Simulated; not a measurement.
**ZnAu (Pm-3m): convergence test of the plane-wave cutoff from a Python script**

How high a cutoff does ZnAu (Pm-3m) need? Wanted for ZnAu (Pm-3m): a convergence test of the plane-wave cutoff.

Program: the Python package of the program. Level of theory: DFT LDA, plane waves, PAW. These are calculated values, not measurements.

## (1) Starting point

The structure is cubic, space group Pm-3m (No. 221). The conventional cell has a = 3.147 Å, b = 3.147 Å, c = 3.147 Å, α = 90.00°, β = 90.00°, γ = 90.00°. Zn (site symmetry m-3m) is surrounded by 8 Au at 2.73 Å. Au (site symmetry m-3m) has 8 Zn at 2.73 Å as nearest neighbours.

No structure file is read: the coordinates are typed or built in the script.

## (2) Script

The input, znau_ecut.py:

```python
"""Convergence of ZnAu with the plane-wave cutoff."""

import dft


def main() -> None:
    system = (
        dft.Lattice.of((3.147, 0.0, 0.0), (0.0, 3.147, 0.0), (0.0, 0.0, 3.147))
        .atom("Zn", (0.5, 0.5, 0.5))
        .atom("Au", (0.0, 0.0, 0.0))
    )

    model = (
        system.calculation()
        .functional(dft.Functional.LDA)
        .kpoints(9, center="monkhorst-pack")
        .scf(tolerance=1e-07, extra_bands=4)
        .occupations(dft.OccupationsMethod.METHFESSEL_PAXTON, width=0.2)
        .band_table()
    )

    rows = []
    for value in [250, 350, 450, 550, 650]:
        report = model.basis(value).run(threads=1).report
        rows.append((value, report["free_energy_ev"] / len(report["lattice"]["sites"]), report["n_iterations"], report["gap_by_band_count_ev"], report["n_pw"]))

    print(" cutoff (eV)   F/atom (eV)    iterations  gap by band count (eV)   plane waves")
    for row in rows:
        print(f"{str(row[0]):>12s}  {row[1]:12.5f}  {row[2]:12d}  {row[3]:22.3f}  {row[4]:12d}")

    # differences from the last row
    for row in rows[:-1]:
        shift = 1000 * (row[1] - rows[-1][1])
        print(f"{row[0]}: {shift:+.2f} meV/atom" + ("  (within 2 meV)" if abs(shift) < 2 else ""))


if __name__ == "__main__":
    main()
```

## (3) The input behind the calls

The package turns the script's settings into the engine's input (first run):

```yaml
crystal:
  lattice:
    - [3.147, 0.0, 0.0]
    - [0.0, 3.147, 0.0]
    - [0.0, 0.0, 3.147]
  atoms:
    - { symbol: Zn, position: [0.5, 0.5, 0.5] }
    - { symbol: Au, position: [0.0, 0.0, 0.0] }
basis:
  ecutwfc: 250.0
kpoints:
  mp_grid:
    grid: [9, 9, 9]
    shift: [0.0, 0.0, 0.0]
hamiltonian:
  xc: lda
scf:
  n_extra_bands: 4
  convergence:
    dr2_threshold: 1.0e-07
  occupations:
    method: methfessel_paxton
    width: 0.2
output:
  eigenvalues: true
```

## (4) Launch

The run is started by

```bash
$ python znau_ecut.py
```

The program printed:

```text
DeckWarning: basis.ecutwfc = 250 eV is below the records' recommended 420 eV, and the density's cutoff is lower with it unless basis.ecutrho_ratio is high enough to keep the records' density cutoff: compare with a run at a higher cutoff
DeckWarning: basis.ecutwfc = 350 eV is below the records' recommended 420 eV, and the density's cutoff is lower with it unless basis.ecutrho_ratio is high enough to keep the records' density cutoff: compare with a run at a higher cutoff
 cutoff (eV)   F/atom (eV)    iterations  gap by band count (eV)   plane waves
         250   -8054.55125             7                  -7.268           257
         350   -8055.80339             6                  -7.127           461
         450   -8055.81039             6                  -7.125           691
         550   -8055.81088             6                  -7.125           925
         650   -8055.81124             7                  -7.125          1189
250: +1260.00 meV/atom
350: +7.85 meV/atom
450: +0.86 meV/atom  (within 2 meV)
550: +0.36 meV/atom  (within 2 meV)
```

(Warnings from the package without file and line.)

Wall time 8.7 s (1 thread, shared host).

## (5) What changed from run to run

The engine's inputs for some of the other runs:

Run 2, against run 1:

```diff
@@ -10 +10 @@
-  ecutwfc: 250.0
+  ecutwfc: 350.0
```

Run 4, against run 1:

```diff
@@ -10 +10 @@
-  ecutwfc: 250.0
+  ecutwfc: 550.0
```

Run 5, against run 1:

```diff
@@ -10 +10 @@
-  ecutwfc: 250.0
+  ecutwfc: 650.0
```

Lines on the test bed's own set-up are left out of the output.

## (6) What each run gave

From the records of these 5 runs:

```
run  cutoff (eV)  energy from run 5 (meV/atom)  SCF cycles  CPU time (s)
  1          250                       1260.00           7          0.86
  2          350                          7.85           6          0.73
  3          450                          0.86           6          0.94
  4          550                          0.36           6             2
  5          650                          0.00           7           2.2
```

Energies are free energies F = E - TS of the smeared occupations. 

## (7) Outcome

| quantity | value |
| --- | --- |
| runs compared | 5 |
| last run but one, from the last | +0.36 meV/atom |
| within 5 meV/atom of the last run from | 450 |

**Reading.** Runs 1, 2: each has a cutoff under the recommended one, so what rests on them isn't a property of the system. From 450 eV on it stays within 2 meV an atom of the value at 650 eV; the first row (250 eV) is off by 1260.0 meV and the last but one by 0.36 meV. The energy falls steadily, as expected when plane waves are added. The mesh is modest for a metal, so energies can be off by several to tens of meV an atom and pressures by half a GPa or more; differences at equal mesh fare better. Shifts are counted from the last row, which is itself no proven limit. Spin-orbit coupling is left out, though heavy elements are present.
